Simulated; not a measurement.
# MgH₂Se (triplet): PBE, BLYP, r2SCAN, B97M-V, PBE0, B3LYP over vertical spin and charge gaps, def2-QZVPP

How well do these functionals follow the top wave-function level for MgH₂Se (triplet) over vertical spin and charge gaps?

Computed with an electronic-structure code, Gaussian basis. Level: def2-QZVPP, all electrons in the functionals.

To be run: PBE, BLYP, r2SCAN, B97M-V, PBE0, B3LYP, at charge 0, triplet; charge 0, singlet; charge 0, quintet; charge 1, doublet; charge 1, quartet.

10 further runs of the same task are left out: 10 set aside as unsound or not needed.

### Step 1. The geometry

The geometry is a PBE0/def2-TZVP stationary point (not a proven minimum). No spin-orbit coupling is included. The filled d shell of Se may be among the frozen orbitals whatever the setting's name suggests; the logs give the count.

4 atoms, charge 0, spin multiplicity 3.

Atoms are counted from 1 here; the program's logs count them from 0.

Bond lengths: Se1–Mg2 2.590 Å, Se1–H3 1.483 Å, Mg2–H4 1.918 Å. Angles: Mg2–Se1–H3 81.5°, Se1–Mg2–H4 58.5°.

Coordinates:

```xyz
4
charge 0, multiplicity 3
Se    0.0000   -0.0222    0.6147
Mg    0.0000    0.0779   -1.9729
H     0.0000    1.4521    0.4521
H     0.0000   -1.5943   -1.0334
```

No dispersion term is added; B97M-V holds VV10 nonlocal correlation. B3LYP takes the VWN-RPA correlation.

The geometry shown and the zero of energy belong to the point charge 0, triplet. The yardstick, RCCSD(T), and other wave-function levels (R restricted, U unrestricted, valence and pair active spaces) come from earlier runs.

### Step 2. PBE, charge 0, triplet

Contents of in.yaml:

```yaml
crystal:
  periodic: [false, false, false]
  atoms:
    - {symbol: Se, position_ang: [0.000000, -0.022156, 0.614699]}
    - {symbol: Mg, position_ang: [0.000000, 0.077876, -1.972879]}
    - {symbol: H, position_ang: [0.000000, 1.452092, 0.452131]}
    - {symbol: H, position_ang: [0.000000, -1.594297, -1.033357]}
basis:
  gaussian: {orbitals: "def2-QZVPP.json"}
magnetization: {spin_polarized: true, initial_magnetization: 2}
hamiltonian: {xc: {name: PBE}}
output: {orbitals: {seedname: orbitals}}
```

On the command line:

```bash
> dft run in.yaml --threads 1 --pin off --events-out ev --progress --plain --max-ram 2393MiB
```

The log of the run, cut to the lines that bear on the results:

```text
Functional definition: PBE
  name "PBE"
  cite "Perdew, Burke & Ernzerhof, Phys. Rev. Lett. 77, 3865 (1996) doi:10.1103/PhysRevLett.77.3865"
  parent pbe
[...]
1000 factors; their error is unknown
[...]
mean field -70813.13335348 eV, -2602.3346518747 hartree, gradient 6.0e-6 eV, S^2 2.004261; 3 other end points of the search recorded, 0 dependent functions left out
reference -70813.13340037 eV, -2602.3346535977 hartree; 25, 23 occupied and 187, 189 virtual orbitals, 1000 factors
Total energy: -70813.13340037 eV, -2602.3346535977 hartree
```

It took 23 s on 1 thread of Intel Xeon Platinum 8259CL at 2.50GHz, shared host; peak memory 0.47 GiB.

From the report: ⟨S²⟩ of the determinant 2.004 (pure triplet: 2.00).

### Step 3. PBE, charge 0, singlet

in.yaml: that of step 2 with these lines changed.

```diff
@@ -9,3 +9,3 @@
   gaussian: {orbitals: "def2-QZVPP.json"}
-magnetization: {spin_polarized: true, initial_magnetization: 2}
+magnetization: {spin_polarized: true, initial_magnetization: 0}
 hamiltonian: {xc: {name: PBE}}
```

Launched as before.

The log of the run, cut to the lines that bear on the results:

```text
Functional definition: PBE
  name "PBE"
  cite "Perdew, Burke & Ernzerhof, Phys. Rev. Lett. 77, 3865 (1996) doi:10.1103/PhysRevLett.77.3865"
  parent pbe
[...]
1000 factors; their error is unknown
[...]
mean field -70813.19683405 eV, -2602.3369847425 hartree, gradient 1.8e-5 eV, S^2 0.784975; 9 other end points of the search recorded, 0 dependent functions left out
reference -70813.19687889 eV, -2602.3369863905 hartree; 24, 24 occupied and 188, 188 virtual orbitals, 1000 factors
Total energy: -70813.19687889 eV, -2602.3369863905 hartree
```

It took 50 s on 1 thread of Intel Xeon Platinum 8259CL at 2.50GHz, shared host; peak memory 0.55 GiB.

From the report: ⟨S²⟩ of the determinant 0.785 (pure singlet: 0.00). The determinant is far from a pure spin state, so its energy mixes those of several spin states (harmless only where they are near-degenerate, as at dissociation).

From charge 0, triplet: -1.5 kcal/mol.

### Step 4. PBE, charge 0, quintet

in.yaml: that of step 3 with these lines changed.

```diff
@@ -9,3 +9,3 @@
   gaussian: {orbitals: "def2-QZVPP.json"}
-magnetization: {spin_polarized: true, initial_magnetization: 0}
+magnetization: {spin_polarized: true, initial_magnetization: 4}
 hamiltonian: {xc: {name: PBE}}
```

The command is unchanged.

The log of the run, cut to the lines that bear on the results:

```text
Functional definition: PBE
  name "PBE"
  cite "Perdew, Burke & Ernzerhof, Phys. Rev. Lett. 77, 3865 (1996) doi:10.1103/PhysRevLett.77.3865"
  parent pbe
[...]
1000 factors; their error is unknown
[...]
mean field -70808.67740334 eV, -2602.1708987274 hartree, gradient 1.4e-5 eV, S^2 6.004388; 9 other end points of the search recorded, 0 dependent functions left out
reference -70808.67745242 eV, -2602.1709005312 hartree; 26, 22 occupied and 186, 190 virtual orbitals, 1000 factors
Total energy: -70808.67745242 eV, -2602.1709005312 hartree
```

It took 39 s on 1 thread of Intel Xeon Platinum 8259CL at 2.50GHz, shared host; peak memory 0.54 GiB.

From the report: ⟨S²⟩ of the determinant 6.004 (pure quintet: 6.00).

From charge 0, triplet: +102.8 kcal/mol.

### Step 5. PBE, charge 1, doublet

in.yaml: that of step 4 with these lines changed.

```diff
@@ -9,3 +9,4 @@
   gaussian: {orbitals: "def2-QZVPP.json"}
-magnetization: {spin_polarized: true, initial_magnetization: 4}
+total_charge: 1
+magnetization: {spin_polarized: true, initial_magnetization: 1}
 hamiltonian: {xc: {name: PBE}}
```

Same command.

The log of the run, cut to the lines that bear on the results:

```text
Functional definition: PBE
  name "PBE"
  cite "Perdew, Burke & Ernzerhof, Phys. Rev. Lett. 77, 3865 (1996) doi:10.1103/PhysRevLett.77.3865"
  parent pbe
[...]
1000 factors; their error is unknown
[...]
mean field -70805.89789230 eV, -2602.0687535808 hartree, gradient 2.5e-5 eV, S^2 0.761919; 11 other end points of the search recorded, 0 dependent functions left out
reference -70805.89793700 eV, -2602.0687552233 hartree; 24, 23 occupied and 188, 189 virtual orbitals, 1000 factors
Total energy: -70805.89793700 eV, -2602.0687552233 hartree
```

Wall time 52 s (1 thread of Intel Xeon Platinum 8259CL at 2.50GHz, shared host); peak memory 0.54 GiB.

From the report: ⟨S²⟩ of the determinant 0.762 (pure doublet: 0.75).

From charge 0, triplet: +166.9 kcal/mol.

### Step 6. PBE, charge 1, quartet

in.yaml: that of step 5 with these lines changed.

```diff
@@ -10,3 +10,3 @@
 total_charge: 1
-magnetization: {spin_polarized: true, initial_magnetization: 1}
+magnetization: {spin_polarized: true, initial_magnetization: 3}
 hamiltonian: {xc: {name: PBE}}
```

Same command.

The log of the run, cut to the lines that bear on the results:

```text
Functional definition: PBE
  name "PBE"
  cite "Perdew, Burke & Ernzerhof, Phys. Rev. Lett. 77, 3865 (1996) doi:10.1103/PhysRevLett.77.3865"
  parent pbe
[...]
1000 factors; their error is unknown
[...]
mean field -70804.21201588 eV, -2602.0067987651 hartree, gradient 1.2e-5 eV, S^2 3.754951; 0 other end points of the search recorded, 0 dependent functions left out
reference -70804.21206567 eV, -2602.0068005945 hartree; 25, 22 occupied and 187, 190 virtual orbitals, 1000 factors
Total energy: -70804.21206567 eV, -2602.0068005945 hartree
```

It took 9 s on 1 thread of Intel Xeon Platinum 8259CL at 2.50GHz, shared host; peak memory 0.29 GiB.

From the report: ⟨S²⟩ of the determinant 3.755 (pure quartet: 3.75).

From charge 0, triplet: +205.7 kcal/mol.

### Step 7. BLYP, charge 0, triplet

in.yaml: that of step 6 with these lines changed.

```diff
@@ -9,5 +9,3 @@
   gaussian: {orbitals: "def2-QZVPP.json"}
-total_charge: 1
-magnetization: {spin_polarized: true, initial_magnetization: 3}
-hamiltonian: {xc: {name: PBE}}
-output: {orbitals: {seedname: orbitals}}
+magnetization: {spin_polarized: true, initial_magnetization: 2}
+hamiltonian: {xc: {name: BLYP}}
```

Launched as before.

The log of the run, cut to the lines that bear on the results:

```text
Functional definition: BLYP
  name "BLYP"
  cite "Becke, Phys. Rev. A 38, 3098 (1988) doi:10.1103/PhysRevA.38.3098"
  cite "Lee, Yang & Parr, Phys. Rev. B 37, 785 (1988) doi:10.1103/PhysRevB.37.785"
[...]
1000 factors; their error is unknown
[...]
mean field -70827.48537875 eV, -2602.8620790752 hartree, gradient 4.1e-5 eV, S^2 2.004258; 3 other end points of the search recorded, 0 dependent functions left out
reference -70827.48567203 eV, -2602.8620898531 hartree; 25, 23 occupied and 187, 189 virtual orbitals, 1000 factors
Total energy: -70827.48567203 eV, -2602.8620898531 hartree
```

Run time: 20 s. Hardware: 1 thread of Intel Xeon Platinum 8259CL at 2.50GHz, shared host; peak memory 0.47 GiB.

From the report: ⟨S²⟩ of the determinant 2.004 (pure triplet: 2.00).

### Step 8. BLYP, charge 0, singlet

in.yaml: that of step 7 with these lines changed.

```diff
@@ -9,3 +9,3 @@
   gaussian: {orbitals: "def2-QZVPP.json"}
-magnetization: {spin_polarized: true, initial_magnetization: 2}
+magnetization: {spin_polarized: true, initial_magnetization: 0}
 hamiltonian: {xc: {name: BLYP}}
```

The command is unchanged.

The log of the run, cut to the lines that bear on the results:

```text
Functional definition: BLYP
  name "BLYP"
  cite "Becke, Phys. Rev. A 38, 3098 (1988) doi:10.1103/PhysRevA.38.3098"
  cite "Lee, Yang & Parr, Phys. Rev. B 37, 785 (1988) doi:10.1103/PhysRevB.37.785"
[...]
1000 factors; their error is unknown
[...]
mean field -70827.56916222 eV, -2602.8651580608 hartree, gradient 3.1e-5 eV, S^2 0.784403; 9 other end points of the search recorded, 0 dependent functions left out
reference -70827.56945365 eV, -2602.8651687706 hartree; 24, 24 occupied and 188, 188 virtual orbitals, 1000 factors
Total energy: -70827.56945365 eV, -2602.8651687706 hartree
```

Run time: 61 s. Hardware: 1 thread of Intel Xeon Platinum 8259CL at 2.50GHz, shared host; peak memory 0.55 GiB.

From the report: ⟨S²⟩ of the determinant 0.784 (pure singlet: 0.00). The determinant is far from a pure spin state, so its energy mixes those of several spin states (harmless only where they are near-degenerate, as at dissociation).

From charge 0, triplet: -1.9 kcal/mol.

### Step 9. BLYP, charge 0, quintet

in.yaml: that of step 8 with these lines changed.

```diff
@@ -9,3 +9,3 @@
   gaussian: {orbitals: "def2-QZVPP.json"}
-magnetization: {spin_polarized: true, initial_magnetization: 0}
+magnetization: {spin_polarized: true, initial_magnetization: 4}
 hamiltonian: {xc: {name: BLYP}}
```

Same command.

The log of the run, cut to the lines that bear on the results:

```text
Functional definition: BLYP
  name "BLYP"
  cite "Becke, Phys. Rev. A 38, 3098 (1988) doi:10.1103/PhysRevA.38.3098"
  cite "Lee, Yang & Parr, Phys. Rev. B 37, 785 (1988) doi:10.1103/PhysRevB.37.785"
[...]
1000 factors; their error is unknown
[...]
mean field -70822.90367105 eV, -2602.6937044226 hartree, gradient 1.6e-5 eV, S^2 6.004035; 11 other end points of the search recorded, 0 dependent functions left out
reference -70822.90395541 eV, -2602.6937148727 hartree; 26, 22 occupied and 186, 190 virtual orbitals, 1000 factors
Total energy: -70822.90395541 eV, -2602.6937148727 hartree
```

Wall time 43 s (1 thread of Intel Xeon Platinum 8259CL at 2.50GHz, shared host); peak memory 0.54 GiB.

From the report: ⟨S²⟩ of the determinant 6.004 (pure quintet: 6.00).

From charge 0, triplet: +105.7 kcal/mol.

### Step 10. BLYP, charge 1, doublet

in.yaml: that of step 9 with these lines changed.

```diff
@@ -9,3 +9,4 @@
   gaussian: {orbitals: "def2-QZVPP.json"}
-magnetization: {spin_polarized: true, initial_magnetization: 4}
+total_charge: 1
+magnetization: {spin_polarized: true, initial_magnetization: 1}
 hamiltonian: {xc: {name: BLYP}}
```

Launched as before.

The log of the run, cut to the lines that bear on the results:

```text
Functional definition: BLYP
  name "BLYP"
  cite "Becke, Phys. Rev. A 38, 3098 (1988) doi:10.1103/PhysRevA.38.3098"
  cite "Lee, Yang & Parr, Phys. Rev. B 37, 785 (1988) doi:10.1103/PhysRevB.37.785"
[...]
1000 factors; their error is unknown
[...]
mean field -70820.34920175 eV, -2602.5998294074 hartree, gradient 1.2e-5 eV, S^2 0.763386; 13 other end points of the search recorded, 0 dependent functions left out
reference -70820.34950917 eV, -2602.5998407048 hartree; 24, 23 occupied and 188, 189 virtual orbitals, 1000 factors
Total energy: -70820.34950917 eV, -2602.5998407048 hartree
```

It took 64 s on 1 thread of Intel Xeon Platinum 8259CL at 2.50GHz, shared host; peak memory 0.55 GiB.

From the report: ⟨S²⟩ of the determinant 0.763 (pure doublet: 0.75).

From charge 0, triplet: +164.6 kcal/mol.

### Step 11. BLYP, charge 1, quartet

in.yaml: that of step 10 with these lines changed.

```diff
@@ -10,3 +10,3 @@
 total_charge: 1
-magnetization: {spin_polarized: true, initial_magnetization: 1}
+magnetization: {spin_polarized: true, initial_magnetization: 3}
 hamiltonian: {xc: {name: BLYP}}
```

The command is unchanged.

The log of the run, cut to the lines that bear on the results:

```text
Functional definition: BLYP
  name "BLYP"
  cite "Becke, Phys. Rev. A 38, 3098 (1988) doi:10.1103/PhysRevA.38.3098"
  cite "Lee, Yang & Parr, Phys. Rev. B 37, 785 (1988) doi:10.1103/PhysRevB.37.785"
[...]
1000 factors; their error is unknown
[...]
mean field -70818.65731235 eV, -2602.5376536189 hartree, gradient 1.6e-5 eV, S^2 3.754301; 0 other end points of the search recorded, 0 dependent functions left out
reference -70818.65761715 eV, -2602.5376648199 hartree; 25, 22 occupied and 187, 190 virtual orbitals, 1000 factors
Total energy: -70818.65761715 eV, -2602.5376648199 hartree
```

It took 14 s on 1 thread of Intel Xeon Platinum 8259CL at 2.50GHz, shared host; peak memory 0.29 GiB.

From the report: ⟨S²⟩ of the determinant 3.754 (pure quartet: 3.75).

From charge 0, triplet: +203.6 kcal/mol.

### Step 12. r2SCAN, charge 0, triplet

in.yaml: that of step 11 with these lines changed.

```diff
@@ -9,4 +9,3 @@
   gaussian: {orbitals: "def2-QZVPP.json"}
-total_charge: 1
-magnetization: {spin_polarized: true, initial_magnetization: 3}
-hamiltonian: {xc: {name: BLYP}}
+magnetization: {spin_polarized: true, initial_magnetization: 2}
+hamiltonian: {xc: {name: r2SCAN}}
```

Same command.

The log of the run, cut to the lines that bear on the results:

```text
Functional definition: r2SCAN
  name "r2SCAN"
  cite "Furness, Kaplan, Ning, Perdew & Sun, J. Phys. Chem. Lett. 11, 8208 (2020) doi:10.1021/acs.jpclett.0c02405"
  cite "Furness, Kaplan, Ning, Perdew & Sun, J. Phys. Chem. Lett. 11, 9248 (2020) doi:10.1021/acs.jpclett.0c03077"
  parent r2scan
[...]
1000 factors; their error is unknown
[...]
mean field -70825.34700675 eV, -2602.7834953535 hartree, gradient 6.3e-5 eV, S^2 2.009605; 3 other end points of the search recorded, 0 dependent functions left out
reference -70825.34702902 eV, -2602.7834961720 hartree; 25, 23 occupied and 187, 189 virtual orbitals, 1000 factors
Total energy: -70825.34702902 eV, -2602.7834961720 hartree
```

Run time: 33 s. Hardware: 1 thread of Intel Xeon Platinum 8259CL at 2.50GHz, shared host; peak memory 0.52 GiB.

From the report: ⟨S²⟩ of the determinant 2.010 (pure triplet: 2.00).

(Continued in part 2 of 3.)
